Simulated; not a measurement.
# Li: a listed cell, distorted in several ways

A set of self-consistent runs on Li under further strains and shifts, swapped elements, distortions that keep the symmetry, to map its energy surface near the listed cell.

Program: an electronic-structure code. Level of theory: DFT PBE, scalar-relativistic, plane waves, PAW. These are calculated values, not measurements.

1 further run of the same task is left out (set aside as unsound or not needed).

## (1) The starting structure

It takes space group Fm-3m (No. 225, cubic). Conventional cell: a = 4.404 Å, b = 4.404 Å, c = 4.404 Å, α = 90.00°, β = 90.00°, γ = 90.00°. Li (site symmetry m-3m) has 12 Li at 3.11 Å as nearest neighbours.

Structure file:

```
Li
1.0
     0.00000    2.20200    2.20200
     2.20200    0.00000    2.20200
     2.20200    2.20200    0.00000
Li
1
Direct
  0.00000 0.00000 0.00000
```

The structure comes from the Crystallography Open Database.

## (2) A distortion of lower symmetry

What differs from the listed cell: strain xx, yy, zz, yz, xz, xy = +0.1, +0.1, +0.1, +6.0, +6.0, -6.0 %.

input.yaml

```yaml
crystal:
  lattice:
    - [0.0, 2.33524302, 2.33524302]
    - [2.33524302, 0.0, 2.33524302]
    - [2.07100302, 2.07100302, 0.26424]
  atoms:
    - { symbol: Li, position: [0.0, 0.0, 0.0] }
basis:
  ecutwfc: 420
kpoints:
  mp_grid: { grid: [18, 18, 16] }
hamiltonian:
  xc: pbe
scf:
  occupations: { method: gaussian, width: 0.1 }
output:
  forces: true
  stress: true
  eigenvalues: true
```

Command:

```sh
$ dft run input.yaml --threads 1 --pin off --max-ram 1331MiB --backend cpu --events-out ev --progress --plain --runs-dir out
```

Output (excerpt; [...] marks lines left out):

```text
Warning: crystal.symmetry: narrowed to the stabiliser of the k-point mesh — unitary ops 12 → 4; excluded 8 operations that carry a point of the 18×18×16 mesh (shift [0, 0, 0]) off the mesh (the run samples exactly the mesh kpoints.mp_grid names, as under crystal.symmetry.detect: false, [...]
Warning: RAYON_NUM_THREADS=1 ignored (pool sized by the plan → 1); use --threads N
[...]
Pseudopotentials: kind: paw
Pseudopotential: Li, paw, valence charge 3, recommended cutoff 420 eV (normal), Li.paw
Functional definition: PBE
[...]
Crystal: 1 atoms, lattice volume = 21.147 Å³
Basis set: ecut = 420 eV, 421 PW (Γ), exchange–correlation on 48×48×40 points (8 copies of the dense FFT grid, shifted against one another)
Bands: 6, of which v1, the nominal top of the filled ones, is band 2 counted from 1 (1 counted from 0)
Symmetry: 4 space group operations
k-points: 1379 of 5184
[...]
SCF iter   1: F=—  HF=-204.663149 eV  |F-HF|=—  |Δ(HF+E_count)|=         —  Δρ=2.50e-4  dr2=9.82e-6  ethr=1.77e-3  ⟨swp⟩=4.1  Hψ=63624  notcnv=0
[...]
SCF iter   6: F=-204.663161 eV  HF=-204.663161 eV  |F-HF|=2.84e-14  |Δ(HF+E_count)|=  7.96e-13  Δρ=1.35e-8  dr2=2.51e-14  ethr=1.00e-12  ⟨swp⟩=1.8  Hψ=25450  notcnv=0
[...]
SCF converged after 6 iterations
Free energy (F): -204.663161 eV
[...]
E sigma→0 (E₀):  -204.661838 eV
Entropy (-TS):   -0.002646 eV (-2.646 meV/atom)
Fermi energy:    0.847592 eV
[...]
--- Forces (eV/Å), atoms counted from 1 ---
  atom   1  Li    -0.00000000     0.00000000     0.00000000
[...]
--- Stress (GPa, compression-positive) ---
       -0.565360       0.855468      -0.836308
        0.855468      -0.565360      -0.836308
       -0.836308      -0.836308      -0.600771
  P = ⅓ Tr σ = -0.5772 GPa (-5.772 kbar)
--- Band table (eV; the first three rows and the last of 1379) ---
  k-point 0: bands = ["-45.7558", "-2.6211", "13.6597", "13.6597", "15.1986", "16.9589"]
[...]
```

Run time: 16 s. Hardware: 1 thread of an x86-64 CPU, shared host; peak memory 0.52 GiB.

## (3) A change within the space group

The change: strain xx, yy, zz, yz, xz, xy = -2.8, -2.8, -2.8, +0.0, +0.0, +0.0 %.

input.yaml

```yaml
crystal:
  lattice:
    - [0.0, 2.14131288, 2.14131288]
    - [2.14131288, 0.0, 2.14131288]
    - [2.14131288, 2.14131288, 0.0]
  atoms:
    - { symbol: Li, position: [0.0, 0.0, 0.0] }
basis:
  ecutwfc: 420
kpoints:
  mp_grid: { grid: [16, 16, 16] }
hamiltonian:
  xc: pbe
scf:
  occupations: { method: gaussian, width: 0.1 }
output:
  forces: true
  stress: true
  eigenvalues: true
  populations: true
```

Command:

```sh
$ dft run input.yaml --threads 1 --pin off --max-ram 1331MiB --backend cpu --events-out ev --progress --plain --runs-dir out
```

Output (excerpt; [...] marks lines left out):

```text
Warning: RAYON_NUM_THREADS=1 ignored (pool sized by the plan → 1); use --threads N
[...]
[... 3 set-up lines as earlier in the session ...]
[...]
Crystal: 1 atoms, lattice volume = 19.637 Å³
Basis set: ecut = 420 eV, 387 PW (Γ), exchange–correlation on 48×48×48 points (8 copies of the dense FFT grid, shifted against one another)
Bands: 6, of which v1, the nominal top of the filled ones, is band 2 counted from 1 (1 counted from 0)
Symmetry: 48 space group operations
Space group: Fm-3m (ITA 225), of the structure as read, at distance tolerance 2.7e-5 Å
k-points: 145 of 4096
[...]
SCF iter   1: F=—  HF=-204.690398 eV  |F-HF|=—  |Δ(HF+E_count)|=         —  Δρ=2.23e-4  dr2=1.01e-5  ethr=1.77e-3  ⟨swp⟩=4.2  Hψ=6664  notcnv=0
[...]
SCF iter   6: F=-204.690401 eV  HF=-204.690401 eV  |F-HF|=2.84e-14  |Δ(HF+E_count)|=  1.71e-13  Δρ=2.60e-9  dr2=6.61e-16  ethr=1.00e-12  ⟨swp⟩=1.7  Hψ=2625  notcnv=0
[...]
SCF converged after 6 iterations
Free energy (F): -204.690401 eV
[...]
E sigma→0 (E₀):  -204.689301 eV
Entropy (-TS):   -0.002199 eV (-2.199 meV/atom)
Fermi energy:    1.099813 eV
[...]
--- Forces (eV/Å), atoms counted from 1 ---
  atom   1  Li     0.00000000     0.00000000     0.00000000
[...]
--- Stress (GPa, compression-positive) ---
        0.407452      -0.000000       0.000000
       -0.000000       0.407452      -0.000000
        0.000000       0.000000       0.407452
  P = ⅓ Tr σ = 0.4075 GPa (4.075 kbar)
--- Band table (eV; the first three rows and the last of 145) ---
  k-point 0: bands = ["-45.3348", "-2.4890", "15.8046", "15.8046", "15.8046", "19.7299"]
[...]
--- Löwdin populations: 1 site ---
  site symbol       q [e]
     0     Li      2.9051
  spilling = 0.031622 (of n_electrons = 3.000000)
```

It took 2.4 s on 1 thread of an x86-64 CPU, shared host; peak memory 0.29 GiB.

By site:

| atom | Löwdin electrons |
| --- | --- |
| Li1 | 2.91 |

## (4) A change within a subgroup

Against the listed cell: strain xx, yy, zz, yz, xz, xy = -5.5, -5.5, +3.5, +0.0, +0.0, +0.0 %.

input.yaml

```yaml
crystal:
  lattice:
    - [0.0, 2.08196898, 2.28014898]
    - [2.08196898, 0.0, 2.28014898]
    - [2.08196898, 2.08196898, 0.0]
  atoms:
    - { symbol: Li, position: [0.0, 0.0, 0.0] }
basis:
  ecutwfc: 420
kpoints:
  mp_grid: { grid: [14, 14, 14] }
hamiltonian:
  xc: pbe
scf:
  occupations: { method: gaussian, width: 0.1 }
output:
  forces: true
  stress: true
  eigenvalues: true
```

Command:

```sh
$ dft run input.yaml --threads 1 --pin off --max-ram 1331MiB --backend cpu --events-out ev --progress --plain --runs-dir out
```

Output (excerpt; [...] marks lines left out):

```text
Warning: RAYON_NUM_THREADS=1 ignored (pool sized by the plan → 1); use --threads N
[...]
[... 3 set-up lines as earlier in the session ...]
[...]
Crystal: 1 atoms, lattice volume = 19.767 Å³
Basis set: ecut = 420 eV, 371 PW (Γ), exchange–correlation on 48×48×40 points (8 copies of the dense FFT grid, shifted against one another)
Bands: 6, of which v1, the nominal top of the filled ones, is band 2 counted from 1 (1 counted from 0)
Symmetry: 16 space group operations
Space group: I4/mmm (ITA 139), of the structure as read, at distance tolerance 2.7e-5 Å
k-points: 244 of 2744
[...]
SCF iter   1: F=—  HF=-204.688737 eV  |F-HF|=—  |Δ(HF+E_count)|=         —  Δρ=2.22e-4  dr2=9.25e-6  ethr=1.77e-3  ⟨swp⟩=4.1  Hψ=11247  notcnv=0
[...]
SCF iter   6: F=-204.688737 eV  HF=-204.688737 eV  |F-HF|=2.84e-14  |Δ(HF+E_count)|=  7.11e-13  Δρ=1.15e-8  dr2=1.84e-14  ethr=1.00e-12  ⟨swp⟩=1.8  Hψ=4488  notcnv=0
[...]
SCF converged after 6 iterations
Free energy (F): -204.688737 eV
[...]
E sigma→0 (E₀):  -204.687538 eV
Entropy (-TS):   -0.002399 eV (-2.399 meV/atom)
Fermi energy:    1.071045 eV
[...]
--- Forces (eV/Å), atoms counted from 1 ---
  atom   1  Li     0.00000000    -0.00000000    -0.00000000
[...]
--- Stress (GPa, compression-positive) ---
        0.611584      -0.000000       0.000000
       -0.000000       0.611584       0.000000
        0.000000       0.000000      -0.268294
  P = ⅓ Tr σ = 0.3183 GPa (3.183 kbar)
--- Band table (eV; the first three rows and the last of 244) ---
  k-point 0: bands = ["-45.3711", "-2.5017", "15.7215", "15.7251", "15.7251", "19.4978"]
[...]
```

It took 2.8 s on 1 thread of an x86-64 CPU, shared host; peak memory 0.31 GiB.

## (5) A change within the space group

The change: strain xx, yy, zz, yz, xz, xy = -0.3, -0.3, -0.3, +0.0, +0.0, +0.0 %.

input.yaml

```yaml
crystal:
  lattice:
    - [0.0, 2.19576834, 2.19576834]
    - [2.19576834, 0.0, 2.19576834]
    - [2.19576834, 2.19576834, 0.0]
  atoms:
    - { symbol: Li, position: [0.0, 0.0, 0.0] }
basis:
  ecutwfc: 420
kpoints:
  mp_grid: { grid: [16, 16, 16] }
hamiltonian:
  xc: pbe
scf:
  occupations: { method: gaussian, width: 0.1 }
output:
  forces: true
  stress: true
  eigenvalues: true
```

Command:

```sh
$ dft run input.yaml --threads 1 --pin off --max-ram 1331MiB --backend cpu --events-out ev --progress --plain --runs-dir out
```

Output (excerpt; [...] marks lines left out):

```text
Warning: RAYON_NUM_THREADS=1 ignored (pool sized by the plan → 1); use --threads N
[...]
[... 3 set-up lines as earlier in the session ...]
[...]
Crystal: 1 atoms, lattice volume = 21.173 Å³
Basis set: ecut = 420 eV, 411 PW (Γ), exchange–correlation on 48×48×48 points (8 copies of the dense FFT grid, shifted against one another)
Bands: 6, of which v1, the nominal top of the filled ones, is band 2 counted from 1 (1 counted from 0)
[... 1 set-up line as earlier in the session ...]
Space group: Fm-3m (ITA 225), of the structure as read, at distance tolerance 2.8e-5 Å
k-points: 145 of 4096
[...]
SCF iter   1: F=—  HF=-204.689189 eV  |F-HF|=—  |Δ(HF+E_count)|=         —  Δρ=2.27e-4  dr2=1.18e-5  ethr=1.77e-3  ⟨swp⟩=4.1  Hψ=6679  notcnv=0
[...]
SCF iter   6: F=-204.689191 eV  HF=-204.689191 eV  |F-HF|=0.00e0  |Δ(HF+E_count)|=  8.24e-13  Δρ=5.80e-9  dr2=3.23e-15  ethr=1.00e-12  ⟨swp⟩=1.7  Hψ=2625  notcnv=0
[...]
SCF converged after 6 iterations
Free energy (F): -204.689191 eV
[...]
E sigma→0 (E₀):  -204.688077 eV
Entropy (-TS):   -0.002228 eV (-2.228 meV/atom)
Fermi energy:    0.861561 eV
[...]
--- Forces (eV/Å), atoms counted from 1 ---
  atom   1  Li     0.00000000    -0.00000000     0.00000000
[...]
--- Stress (GPa, compression-positive) ---
       -0.604586       0.000000      -0.000000
        0.000000      -0.604586       0.000000
        0.000000      -0.000000      -0.604586
  P = ⅓ Tr σ = -0.6046 GPa (-6.046 kbar)
--- Band table (eV; the first three rows and the last of 145) ---
  k-point 0: bands = ["-45.7025", "-2.6297", "14.7998", "14.7998", "14.7998", "18.6156"]
[...]
```

It took 2 s on 1 thread of an x86-64 CPU, shared host; peak memory 0.29 GiB.

## (6) Substitution of an element, cell strained: Li → K, first probe

The change: K takes all sites of Li, and lengths are scaled by 1.352 as a first guess of the size; strain xx, yy, zz, yz, xz, xy = -3.7, -3.7, -3.7, +0.0, +0.0, +0.0 %.

input.yaml

```yaml
crystal:
  lattice:
    - [0.0, 2.8648924884, 2.8648924884]
    - [2.8648924884, 0.0, 2.8648924884]
    - [2.8648924884, 2.8648924884, 0.0]
  atoms:
    - { symbol: K, position: [0.0, 0.0, 0.0] }
basis:
  ecutwfc: 420
kpoints:
  mp_grid: { grid: [6, 6, 6] }
hamiltonian:
  xc: pbe
scf:
  occupations: { method: gaussian, width: 0.1 }
output:
  forces: true
  stress: true
  eigenvalues: true
```

Command:

```sh
$ dft run input.yaml --threads 1 --pin off --max-ram 1331MiB --backend cpu --events-out ev --progress --plain --runs-dir out
```

Output (excerpt; [...] marks lines left out):

```text
Warning: RAYON_NUM_THREADS=1 ignored (pool sized by the plan → 1); use --threads N
[...]
[... 1 set-up line as earlier in the session ...]
Pseudopotential: K, paw, valence charge 9, recommended cutoff 420 eV (normal), K.paw
[... 1 set-up line as earlier in the session ...]
[...]
Crystal: 1 atoms, lattice volume = 47.028 Å³
Basis set: ecut = 420 eV, 941 PW (Γ), exchange–correlation on 60×60×60 points (8 copies of the dense FFT grid, shifted against one another)
Bands: 9, of which v1, the nominal top of the filled ones, is band 5 counted from 1 (4 counted from 0)
[... 1 set-up line as earlier in the session ...]
Space group: Fm-3m (ITA 225), of the structure as read, at distance tolerance 3.6e-5 Å
k-points: 16 of 216
[...]
SCF iter   1: F=—  HF=-1537.553913 eV  |F-HF|=—  |Δ(HF+E_count)|=         —  Δρ=4.64e-4  dr2=8.89e-5  ethr=1.77e-3  ⟨swp⟩=4.9  Hψ=1028  notcnv=0
[...]
SCF iter   6: F=-1537.553807 eV  HF=-1537.553807 eV  |F-HF|=4.54e-9  |Δ(HF+E_count)|=   2.62e-8  Δρ=3.59e-6  dr2=5.28e-9  ethr=6.41e-10  ⟨swp⟩=2.8  Hψ=538  notcnv=0
[...]
SCF converged after 6 iterations
Free energy (F): -1537.553807 eV
[...]
E sigma→0 (E₀):  -1537.551412 eV
Entropy (-TS):   -0.004792 eV (-4.792 meV/atom)
Fermi energy:    3.995261 eV
[...]
--- Forces (eV/Å), atoms counted from 1 ---
  atom   1  K     -0.00000000    -0.00000000     0.00000000
[...]
--- Stress (GPa, compression-positive) ---
        3.830519       0.000000       0.000000
       -0.000000       3.830519      -0.000000
        0.000000      -0.000000       3.830519
  P = ⅓ Tr σ = 3.8305 GPa (38.305 kbar)
--- Band table (eV; the first three rows and the last of 16) ---
  k-point 0: bands = ["-27.9321", "-11.2982", "-11.2982", "-11.2982", "1.2522", "8.6046", "8.6046", "8.6046", "10.2258"]
[...]
```

Wall time 0.81 s (1 thread of an x86-64 CPU, shared host); peak memory 0.29 GiB.

## (7) Substitution of an element, cell strained: Li → K

input.yaml, as its differences from that of step 6:

```diff
@@ -10,3 +10,3 @@
 kpoints:
-  mp_grid: { grid: [6, 6, 6] }
+  mp_grid: { grid: [12, 12, 12] }
 hamiltonian:
```

Command:

```sh
$ dft run input.yaml --threads 1 --pin off --max-ram 1331MiB --backend cpu --events-out ev --progress --plain --runs-dir out
```

Output (excerpt; [...] marks lines left out):

```text
Warning: RAYON_NUM_THREADS=1 ignored (pool sized by the plan → 1); use --threads N
[...]
[... 3 set-up lines as earlier in the session ...]
[...]
Crystal: 1 atoms, lattice volume = 47.028 Å³
Basis set: ecut = 420 eV, 941 PW (Γ), exchange–correlation on 60×60×60 points (8 copies of the dense FFT grid, shifted against one another)
Bands: 9, of which v1, the nominal top of the filled ones, is band 5 counted from 1 (4 counted from 0)
[... 2 set-up lines as earlier in the session ...]
k-points: 72 of 1728
[...]
SCF iter   1: F=—  HF=-1537.566649 eV  |F-HF|=—  |Δ(HF+E_count)|=         —  Δρ=4.58e-4  dr2=1.00e-4  ethr=1.77e-3  ⟨swp⟩=5.0  Hψ=4711  notcnv=0
[...]
SCF iter   6: F=-1537.566541 eV  HF=-1537.566541 eV  |F-HF|=7.59e-11  |Δ(HF+E_count)|=   3.09e-9  Δρ=5.74e-7  dr2=2.02e-10  ethr=1.07e-10  ⟨swp⟩=2.3  Hψ=2371  notcnv=0
[...]
SCF converged after 6 iterations
Free energy (F): -1537.566541 eV
[...]
E sigma→0 (E₀):  -1537.564687 eV
Entropy (-TS):   -0.003709 eV (-3.709 meV/atom)
Fermi energy:    4.087344 eV
[...]
--- Forces (eV/Å), atoms counted from 1 ---
  atom   1  K     -0.00000000    -0.00000000     0.00000000
[...]
--- Stress (GPa, compression-positive) ---
        3.765076       0.000000       0.000000
        0.000000       3.765076       0.000000
        0.000000      -0.000000       3.765076
  P = ⅓ Tr σ = 3.7651 GPa (37.651 kbar)
--- Band table (eV; the first three rows and the last of 72) ---
  k-point 0: bands = ["-27.9320", "-11.2980", "-11.2980", "-11.2980", "1.2527", "8.6047", "8.6047", "8.6047", "10.2258"]
[...]
```

It took 2.1 s on 1 thread of an x86-64 CPU, shared host; peak memory 0.32 GiB.

## (8) A distortion of lower symmetry

What differs from the listed cell: strain xx, yy, zz, yz, xz, xy = +1.7, +1.7, +1.7, +4.0, -4.0, -4.0 %.

input.yaml

```yaml
crystal:
  lattice:
    - [-0.17616, 2.3278443, 2.3278443]
    - [2.1516843, 0.0, 2.1516843]
    - [2.1516843, 2.1516843, 0.0]
  atoms:
    - { symbol: Li, position: [0.0, 0.0, 0.0] }
basis:
  ecutwfc: 420
kpoints:
  mp_grid: { grid: [14, 15, 15] }
hamiltonian:
  xc: pbe
scf:
  occupations: { method: gaussian, width: 0.1 }
output:
  forces: true
  stress: true
  eigenvalues: true
```

Command:

```sh
$ dft run input.yaml --threads 1 --pin off --max-ram 1331MiB --backend cpu --events-out ev --progress --plain --runs-dir out
```

Output (excerpt; [...] marks lines left out):

```text
Warning: crystal.symmetry: narrowed to the stabiliser of the k-point mesh — unitary ops 12 → 4; excluded 8 operations that carry a point of the 14×15×15 mesh (shift [0, 0, 0]) off the mesh (the run samples exactly the mesh kpoints.mp_grid names, as under crystal.symmetry.detect: false, [...]
Warning: RAYON_NUM_THREADS=1 ignored (pool sized by the plan → 1); use --threads N
[...]
[... 3 set-up lines as earlier in the session ...]
[...]
Crystal: 1 atoms, lattice volume = 22.370 Å³
Basis set: ecut = 420 eV, 441 PW (Γ), exchange–correlation on 48×48×48 points (8 copies of the dense FFT grid, shifted against one another)
Bands: 6, of which v1, the nominal top of the filled ones, is band 2 counted from 1 (1 counted from 0)
[... 1 set-up line as earlier in the session ...]
k-points: 848 of 3150
[...]
SCF iter   1: F=—  HF=-204.666411 eV  |F-HF|=—  |Δ(HF+E_count)|=         —  Δρ=6.18e-4  dr2=1.27e-4  ethr=1.77e-3  ⟨swp⟩=4.0  Hψ=38878  notcnv=0
[...]
SCF iter   6: F=-204.666451 eV  HF=-204.666451 eV  |F-HF|=2.84e-14  |Δ(HF+E_count)|=  3.75e-12  Δρ=2.75e-9  dr2=1.68e-15  ethr=1.00e-12  ⟨swp⟩=1.7  Hψ=15429  notcnv=0
[...]
SCF converged after 6 iterations
Free energy (F): -204.666451 eV
[...]
E sigma→0 (E₀):  -204.665331 eV
Entropy (-TS):   -0.002241 eV (-2.241 meV/atom)
Fermi energy:    0.739588 eV
[...]
--- Forces (eV/Å), atoms counted from 1 ---
  atom   1  Li     0.00000000     0.00000000     0.00000000
[...]
--- Stress (GPa, compression-positive) ---
       -1.069124       0.907114       0.907114
        0.907114      -1.176027      -0.976086
        0.907114      -0.976086      -1.176027
  P = ⅓ Tr σ = -1.1404 GPa (-11.404 kbar)
--- Band table (eV; the first three rows and the last of 848) ---
  k-point 0: bands = ["-45.9923", "-2.7179", "12.0886", "14.9181", "14.9182", "15.4579"]
[...]
```

Run time: 9.5 s. Hardware: 1 thread of an x86-64 CPU, shared host; peak memory 0.44 GiB.

## (9) Summary of results

```
step                                               case  energy (meV/atom)  pressure (GPa)  largest force (eV/Å)  gap on the mesh (eV)
   2                     a distortion of lower symmetry               +0.0            -0.6                  0.00                  0.00
   3                    a change within the space group             -27.5*             0.4                  0.00                  0.00
   4                         a change within a subgroup             -25.7*             0.3                  0.00                  0.00
   5                    a change within the space group             -26.2*            -0.6                  0.00                  0.00
   7  substitution of an element, cell strained: Li → K                n/a             3.8                  0.00                  0.00
   8                     a distortion of lower symmetry              -3.5*            -1.1                  0.00                  0.00
```

Energies are counted from step 2, with the smearing taken to zero; a star marks another k mesh, which can shift energies by itself, so starred rows don't rank against the others. Other atoms or functionals have another zero of energy (n/a). A gap of 0.00 means none on the mesh at this level.

What this shows: The distorted cells of the listed formula and level show no gap on the mesh.
